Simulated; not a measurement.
# CH₆AlNSi: one molecule under many settings, part 2 of 2

Gaussian basis; the settings change from run to run. The steps go on from the part before.

### 7 HSE06/cc-pVDZ

This run has charge +1, multiplicity 2, atoms shaken by 0.08 Å, high accuracy.

File in.yaml:

```yaml
crystal:
  periodic: [false, false, false]
  atoms:
    - {symbol: Al, position_ang: [-0.913828, 2.269073, -0.706885]}
    - {symbol: N, position_ang: [-0.585582, 0.479146, -0.625659]}
    - {symbol: C, position_ang: [-0.288602, -0.751000, -0.328295]}
    - {symbol: Si, position_ang: [0.743359, -1.496488, 1.009241]}
    - {symbol: H, position_ang: [0.060395, 3.065591, -1.876389]}
    - {symbol: H, position_ang: [-1.807170, 2.960270, 0.119752]}
    - {symbol: H, position_ang: [-1.027795, -1.608799, -0.997959]}
    - {symbol: H, position_ang: [0.262276, -2.275885, 1.902106]}
    - {symbol: H, position_ang: [1.958970, -2.289711, 0.152047]}
    - {symbol: H, position_ang: [1.622849, -0.232030, 1.435718]}
basis:
  gaussian: {orbitals: cc-pVDZ}
total_charge: 1
magnetization: {spin_polarized: true, initial_magnetization: 1}
hamiltonian: {xc: {name: HSE06}}
accuracy: high
output: {forces: true}
```

Launch:

```
$ dft run in.yaml --threads 2 --pin off --events-out ev --progress --plain --max-ram 4352MiB
```

Log:

```text
Functional definition: HSE06
  name "HSE06"
  cite "Heyd, Scuseria & Ernzerhof, J. Chem. Phys. 118, 8207 (2003) doi:10.1063/1.1564060"
  cite "Krukau, Vydrov, Izmaylov & Scuseria, J. Chem. Phys. 125, 224106 (2006) doi:10.1063/1.2404663"
  cite "Heyd & Scuseria, J. Chem. Phys. 120, 7274 (2004) doi:10.1063/1.1668634"
  cite "Ernzerhof & Perdew, J. Chem. Phys. 109, 3313 (1998) doi:10.1063/1.476928"
  cite "Perdew, Burke & Ernzerhof, Phys. Rev. Lett. 77, 3865 (1996) doi:10.1103/PhysRevLett.77.3865"
  parent pbe
  parameter a = 0.25
  parameter omega = 0.11/bohr
  # The whole range is PBE's own exchange, as in plane waves. The composition of these papers is wPBEh.
  exchange = pbe_x - a*pbe_x_sr(omega) + a*exact_x_sr(omega)
  correlation = pbe_c
2207 factors; integrals over basis functions are off by at most 3.5e-9 eV
124 factors; integrals over basis functions are off by at most 2.2e-9 eV
mean field evaluation 1: about -17059.4067 eV, gradient 5.5e1 eV
mean field evaluation 2: about -16923.3896 eV, gradient 1.2e2 eV
mean field evaluation 4: about -17074.0305 eV, gradient 2.0e1 eV
mean field evaluation 8: about -17077.7495 eV, gradient 1.3e0 eV
mean field evaluation 16: about -17077.9061 eV, gradient 5.9e-3 eV
mean field evaluation 32: about -17077.9061 eV, gradient 1.1e-7 eV
mean field -17077.90609715 eV, -627.6014732496 hartree, gradient 5.7e-8 eV, S^2 0.765272; 0 other end points of the search recorded, 0 dependent functions left out
the calculation of the forces begins
reference -17077.90610187 eV, -627.6014734234 hartree; 23, 22 occupied and 71, 72 virtual orbitals, 2207 factors
Total energy: -17077.90610187 eV, -627.6014734234 hartree
Atom 0 at    -0.913828     2.269073    -0.706885 Å, force     3.004930     1.667516    -3.599496 eV/Å
Atom 1 at    -0.585582     0.479146    -0.625659 Å, force     1.543898    -6.334873     1.547188 eV/Å
Atom 2 at    -0.288602    -0.751000    -0.328295 Å, force    -4.875022     2.476710    -3.647790 eV/Å
Atom 3 at     0.743359    -1.496488     1.009241 Å, force     7.577685     3.643714    -3.897181 eV/Å
Atom 4 at     0.060395     3.065591    -1.876389 Å, force    -0.784704    -0.980888     0.969523 eV/Å
Atom 5 at    -1.807170     2.960270     0.119752 Å, force    -2.354293     1.148409     2.275971 eV/Å
Atom 6 at    -1.027795    -1.608799    -0.997959 Å, force     1.926379     2.129907     1.422175 eV/Å
Atom 7 at     0.262276    -2.275885     1.902106 Å, force    -2.924388    -3.451610     4.007379 eV/Å
Atom 8 at     1.958970    -2.289711     0.152047 Å, force    -1.927504     0.845492     0.880110 eV/Å
Atom 9 at     1.622849    -0.232030     1.435718 Å, force    -1.186981    -1.144378     0.042121 eV/Å
Dipole moment:    -0.388150    -0.281603    -0.017727 e Å
```

Run time: 14 s. Hardware: 2 threads of Arm Neoverse V1, shared host; peak memory 0.57 GiB.

Largest force 9.267 eV/Å, ⟨S²⟩ 0.765.

### 8 CAM-B3LYP/def2-SVPD

File in.yaml:

```yaml
crystal:
  periodic: [false, false, false]
  atoms:
    - {symbol: Al, position_ang: [-0.801121, 2.183465, -0.771802]}
    - {symbol: N, position_ang: [-0.589944, 0.458631, -0.561592]}
    - {symbol: C, position_ang: [-0.390935, -0.758916, -0.367941]}
    - {symbol: Si, position_ang: [0.911583, -1.414691, 0.854879]}
    - {symbol: H, position_ang: [0.069193, 2.879539, -1.890826]}
    - {symbol: H, position_ang: [-1.855451, 2.894711, 0.164531]}
    - {symbol: H, position_ang: [-0.988007, -1.509202, -0.921944]}
    - {symbol: H, position_ang: [0.242906, -2.252899, 1.887020]}
    - {symbol: H, position_ang: [1.886527, -2.271511, 0.126633]}
    - {symbol: H, position_ang: [1.598249, -0.260426, 1.483942]}
basis:
  gaussian: {orbitals: def2-SVPD}
hamiltonian: {xc: {name: CAM-B3LYP}}
output: {forces: true}
```

The command is unchanged.

Log, cut to the lines that bear on the results:

```text
Functional definition: CAM-B3LYP
  name "CAM-B3LYP"
  cite "Yanai, Tew & Handy, Chem. Phys. Lett. 393, 51 (2004) doi:10.1016/j.cplett.2004.06.011"
  cite "Iikura, Tsuneda, Yanai & Hirao, J. Chem. Phys. 115, 3540 (2001) doi:10.1063/1.1383587"
  cite "Becke, Phys. Rev. A 38, 3098 (1988) doi:10.1103/PhysRevA.38.3098"
  cite "Lee, Yang & Parr, Phys. Rev. B 37, 785 (1988) doi:10.1103/PhysRevB.37.785"
  cite "Vosko, Wilk & Nusair, Can. J. Phys. 58, 1200 (1980) doi:10.1139/p80-159"
[...]
  # Exact exchange under (alpha + beta erf(omega r))/r, Becke's under what is left of 1/r.
[...]
1203 factors; their error is unknown
541 factors; integrals over basis functions are off by at most 1.2e-5 eV
[...]
mean field -17091.20117691 eV, -628.0900584191 hartree, gradient 2.1e-5 eV, S^2 0.000000; 0 other end points of the search recorded, 0 dependent functions left out
[...]
Atom 0 at    -0.801121     2.183465    -0.771802 Å, force    -0.051026     0.306040    -0.049119 eV/Å
Atom 1 at    -0.589944     0.458631    -0.561592 Å, force    -0.039734     0.119002    -0.039407 eV/Å
Atom 2 at    -0.390935    -0.758916    -0.367941 Å, force     0.116006    -0.216864     0.110307 eV/Å
Atom 3 at     0.911583    -1.414691     0.854879 Å, force     0.074298    -0.056150     0.070444 eV/Å
Atom 4 at     0.069193     2.879539    -1.890826 Å, force    -0.053745    -0.016631     0.062453 eV/Å
Atom 5 at    -1.855451     2.894711     0.164531 Å, force     0.058910    -0.017655    -0.057516 eV/Å
Atom 6 at    -0.988007    -1.509202    -0.921944 Å, force    -0.119365    -0.112615    -0.110648 eV/Å
Atom 7 at     0.242906    -2.252899     1.887020 Å, force    -0.007165    -0.006177     0.012413 eV/Å
Atom 8 at     1.886527    -2.271511     0.126633 Å, force     0.012012    -0.006367    -0.008092 eV/Å
Atom 9 at     1.598249    -0.260426     1.483942 Å, force     0.009810     0.007417     0.009165 eV/Å
Dipole moment:     0.032805    -0.250631     0.032182 e Å
```

It took 4 s on 2 threads of Arm Neoverse V1, shared host.

Largest force 0.314 eV/Å, dipole 1.22 D.

### 9 SPW92/6-31++G**

This run has atoms shaken by 0.15 Å, the search for lower states set to off.

File in.yaml:

```yaml
crystal:
  periodic: [false, false, false]
  atoms:
    - {symbol: Al, position_ang: [-1.017440, 2.105354, -0.624248]}
    - {symbol: N, position_ang: [-0.681537, 0.030495, -0.632175]}
    - {symbol: C, position_ang: [-0.177048, -0.626872, -0.534747]}
    - {symbol: Si, position_ang: [0.907264, -1.545151, 0.862920]}
    - {symbol: H, position_ang: [0.237464, 2.916122, -2.080079]}
    - {symbol: H, position_ang: [-1.905725, 2.972815, 0.171076]}
    - {symbol: H, position_ang: [-0.963960, -1.353889, -0.999054]}
    - {symbol: H, position_ang: [0.144586, -2.338984, 1.793276]}
    - {symbol: H, position_ang: [1.951321, -2.296116, 0.202840]}
    - {symbol: H, position_ang: [1.363950, -0.263093, 1.544580]}
basis:
  gaussian: {orbitals: "6-31++G**"}
hamiltonian: {xc: {name: SPW92}}
scf: {lower_state_search: off}
output: {forces: true}
```

The command is unchanged.

Log, cut to the lines that bear on the results:

```text
Functional definition: SPW92
  name "SPW92"
  cite "Dirac, Proc. Camb. Phil. Soc. 26, 376 (1930) doi:10.1017/S0305004100016108"
  cite "Slater, Phys. Rev. 81, 385 (1951) doi:10.1103/PhysRev.81.385"
  cite "Perdew & Wang, Phys. Rev. B 45, 13244 (1992) doi:10.1103/PhysRevB.45.13244"
[...]
1224 factors; their error is unknown
[...]
mean field -16992.68953111 eV, -624.4698222095 hartree, gradient 5.8e-6 eV, S^2 0.000000; 0 other end points of the search recorded, 0 dependent functions left out
[...]
reference -16992.68960934 eV, -624.4698250847 hartree; 23, 23 occupied and 97, 97 virtual orbitals, 1224 factors
Total energy: -16992.68960934 eV, -624.4698250847 hartree
Atom 0 at    -1.017440     2.105354    -0.624248 Å, force     3.623434    -1.905594    -2.606973 eV/Å
Atom 1 at    -0.681537     0.030495    -0.632175 Å, force   -76.518207   112.468375   -13.894137 eV/Å
Atom 2 at    -0.177048    -0.626872    -0.534747 Å, force    74.407410  -105.944658    15.263608 eV/Å
Atom 3 at     0.907264    -1.545151     0.862920 Å, force     0.857375     2.016206    -0.330413 eV/Å
Atom 4 at     0.237464     2.916122    -2.080079 Å, force    -1.636289    -1.130045     1.608882 eV/Å
Atom 5 at    -1.905725     2.972815     0.171076 Å, force    -1.529522     0.675847     0.978775 eV/Å
Atom 6 at    -0.963960    -1.353889    -0.999054 Å, force     0.671991    -4.692274    -1.262405 eV/Å
Atom 7 at     0.144586    -2.338984     1.793276 Å, force    -0.830946    -0.630301     0.430116 eV/Å
Atom 8 at     1.951321    -2.296116     0.202840 Å, force     0.763391    -0.581502    -0.284758 eV/Å
Atom 9 at     1.363950    -0.263093     1.544580 Å, force     0.191362    -0.276053     0.097304 eV/Å
Dipole moment:    -0.186222    -0.349581     0.239529 e Å
Checks for a lower state left out: stability, starts, cluster_reference, orbital_swaps, neighbouring_geometries, increment
```

Run time: 1.2 s. Hardware: 2 threads of Arm Neoverse V1, shared host.

Largest force 136.738 eV/Å, dipole 2.22 D.

### 10 B97M-V/pcseg-2

This run has relativity set to scalar.

File in.yaml:

```yaml
crystal:
  periodic: [false, false, false]
  atoms:
    - {symbol: Al, position_ang: [-0.801121, 2.183465, -0.771802]}
    - {symbol: N, position_ang: [-0.589944, 0.458631, -0.561592]}
    - {symbol: C, position_ang: [-0.390935, -0.758916, -0.367941]}
    - {symbol: Si, position_ang: [0.911583, -1.414691, 0.854879]}
    - {symbol: H, position_ang: [0.069193, 2.879539, -1.890826]}
    - {symbol: H, position_ang: [-1.855451, 2.894711, 0.164531]}
    - {symbol: H, position_ang: [-0.988007, -1.509202, -0.921944]}
    - {symbol: H, position_ang: [0.242906, -2.252899, 1.887020]}
    - {symbol: H, position_ang: [1.886527, -2.271511, 0.126633]}
    - {symbol: H, position_ang: [1.598249, -0.260426, 1.483942]}
basis:
  gaussian: {orbitals: pcseg-2}
hamiltonian: {xc: {name: B97M-V}, pseudopotentials: {relativity: scalar}}
output: {forces: true}
```

Launched as before.

Log, cut to the lines that bear on the results:

```text
Functional definition: B97M-V
  name "B97M-V"
  cite "Mardirossian & Head-Gordon, J. Chem. Phys. 142, 074111 (2015) doi:10.1063/1.4907719"
  cite "Becke, J. Chem. Phys. 107, 8554 (1997) doi:10.1063/1.475007"
  cite "Vydrov & Van Voorhis, J. Chem. Phys. 133, 244103 (2010) doi:10.1063/1.3521275"
  # Of w^i u^j: cxij and so on, Table III.
[...]
  gx(w, u) = cx00 + cx01*u + cx02*u^2 + (cx10 + cx11*u)*w
  gss(w, u) = css00 + css02*u^2 + css10*w + (css32*w^3 + css42*w^4)*u^2
  gos(w, u) = cos00 + cos01*u + cos03*u^3 + cos10*w + cos32*w^3*u^2
[...]
      + integral(e_c_pw_mod_opposite_spin*gos(b97_w_opposite, b97_u_opposite)) + vv10(b, c)
1142 factors; their error is unknown
[...]
mean field -17123.33456206 eV, -629.2709385427 hartree, gradient 4.0e-5 eV, S^2 0.000000; 0 other end points of the search recorded, 0 dependent functions left out
[...]
Relativity: scalar
Atom 0 at    -0.801121     2.183465    -0.771802 Å, force     0.004655    -0.059213     0.005607 eV/Å
Atom 1 at    -0.589944     0.458631    -0.561592 Å, force     0.007630     0.037746     0.005066 eV/Å
Atom 2 at    -0.390935    -0.758916    -0.367941 Å, force    -0.034452     0.055912    -0.032220 eV/Å
Atom 3 at     0.911583    -1.414691     0.854879 Å, force    -0.034558     0.002091    -0.032174 eV/Å
Atom 4 at     0.069193     2.879539    -1.890826 Å, force    -0.096272    -0.070079     0.121392 eV/Å
Atom 5 at    -1.855451     2.894711     0.164531 Å, force     0.114567    -0.071878    -0.103413 eV/Å
Atom 6 at    -0.988007    -1.509202    -0.921944 Å, force     0.092989     0.086684     0.086804 eV/Å
Atom 7 at     0.242906    -2.252899     1.887020 Å, force     0.071858     0.061738    -0.074863 eV/Å
Atom 8 at     1.886527    -2.271511     0.126633 Å, force    -0.069012     0.063295     0.076044 eV/Å
Atom 9 at     1.598249    -0.260426     1.483942 Å, force    -0.057404    -0.106296    -0.052242 eV/Å
Dipole moment:     0.008987    -0.248084     0.009927 e Å
```

Wall time 16 s (2 threads of Arm Neoverse V1, shared host).

Largest force 0.170 eV/Å, dipole 1.19 D.

### 11 All runs side by side

| level | charge | multiplicity | geometry | functions | energy (eV) | time |
| --- | --- | --- | --- | --- | --- | --- |
| r2SCAN0/cc-pVTZ-DK | 0 | 1 | relaxed | 212 | -17125.984 | 7 s |
| wB97X/def2-mTZVP | 0 | 3 | relaxed | 100 | -17095.703 | 9.5 s |
| B97/def2-TZVPD | -1 | 2 | shaken | 214 | -17087.760 | 45 s |
| r2SCANh/def2-SVP | 0 | 1 | relaxed | 94 | -17088.748 | 3.5 s |
| B2GP-PLYP/def2-mTZVP | -1 | 2 | relaxed | 100 | -17085.647 | 11 s |
| HSE06/cc-pVDZ | 1 | 2 | shaken | 94 | -17077.906 | 14 s |
| CAM-B3LYP/def2-SVPD | 0 | 1 | relaxed | 136 | -17091.201 | 4 s |
| SPW92/6-31++G** | 0 | 1 | shaken | 120 | -16992.690 | 1.2 s |
| B97M-V/pcseg-2 | 0 | 1 | relaxed | 212 | -17123.335 | 16 s |

### 12 Results

What follows sums up all 2 parts.

| quantity | value |
| --- | --- |
| runs | 9 |
| quickest | SPW92/6-31++G**, 1.2 s |
| slowest | B97/def2-TZVPD, 45 s |
| spread of total energies, same state and geometry | 37.2 eV |
| dipole, same state and geometry | 1.19 to 1.45 D |

In words: B97/def2-TZVPD took 36 times as long as SPW92/6-31++G**. The jobs differ in tasks and options as well as level. The totals spread over 37 eV; they can't be compared across methods or bases. Some of these runs are scalar-relativistic and others not, which shifts the totals of all-electron atoms past neon by eV; core potentials, where a basis has them, take the core out of the total altogether. At the PBE0-D4/def2-TZVP geometry and in the same state, runs without warnings or point charges leave forces up to 0.32 eV/Å (r2SCANh/def2-SVP), against 136.7 eV/Å where the atoms were moved. At that geometry and state the dipole changes by 21 % between the lowest and highest value.
